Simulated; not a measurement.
Program: an electronic-structure code.

input.yaml

```yaml
accuracy: low
crystal:
  lattice:
    - [5.79968, 0.0, 0.0]
    - [-2.89984, 5.02267, 0.0]
    - [0.0, 0.0, 15.256295]
  atoms:
    - { symbol: W, position: [0.0, 0.0, 0.0655467] }
    - { symbol: C, position: [0.3301972, 0.17356295, 0.14811176] }
    - { symbol: W, position: [0.01357321, -0.01691914, 0.25507161] }
    - { symbol: C, position: [0.35413245, 0.16499759, 0.32575312] }
    - { symbol: W, position: [1.0e-08, 0.50000001, 0.0655467] }
    - { symbol: C, position: [0.35701079, 0.68701507, 0.15396948] }
    - { symbol: W, position: [0.00411239, 0.496684, 0.25393322] }
    - { symbol: C, position: [0.31714686, 0.65640359, 0.32993862] }
    - { symbol: W, position: [0.49999999, 0.0, 0.0655467] }
    - { symbol: C, position: [0.83641226, 0.12382405, 0.15052952] }
    - { symbol: W, position: [0.50718269, -0.00376603, 0.25251319] }
    - { symbol: C, position: [0.86977593, 0.19826006, 0.32756111] }
    - { symbol: W, position: [0.5, 0.50000001, 0.0655467] }
    - { symbol: C, position: [0.83053776, 0.67659395, 0.15806071] }
    - { symbol: W, position: [0.50048267, 0.49613726, 0.24935037] }
    - { symbol: C, position: [0.83343282, 0.69261778, 0.34137914] }
basis:
  ecutwfc: 420.0
kpoints:
  mp_grid: { grid: [2, 2, 1] }
hamiltonian:
  xc: pbesol
  pseudopotentials: { kind: paw, paw: { folder: soft_1 } }
scf:
  occupations: { method: fermi_dirac, width: 0.05 }
  lower_state_search: "off"
  max_iter: 91
md:
  timestep: -0.5
  n_steps: 25
  ensemble: nvt_langevin
  temperature: 2400.0
  initial_velocities: maxwell_boltzmann
  seed: 81510
  friction: 0.005
  constraints: [{ sites: [0, 4, 8, 12] }]
```

Command:

```bash
$ dft run input.yaml --threads 1 --pin off --max-ram 3072MiB --backend cpu --events-out ev --progress --plain --runs-dir out
```

Task: What happens when this is run?

Result: The input was rejected before any iteration.

```
Error: invalid value for `md.timestep`: must be finite and > 0; got -0.5 fs
```

Time and hardware: the PBEsol dynamics run behind this (16 atoms in its input) lasted 0.02 s of wall time on one thread of Intel Xeon 6975P-C (Granite Rapids). The host was shared, and the program was a development build.
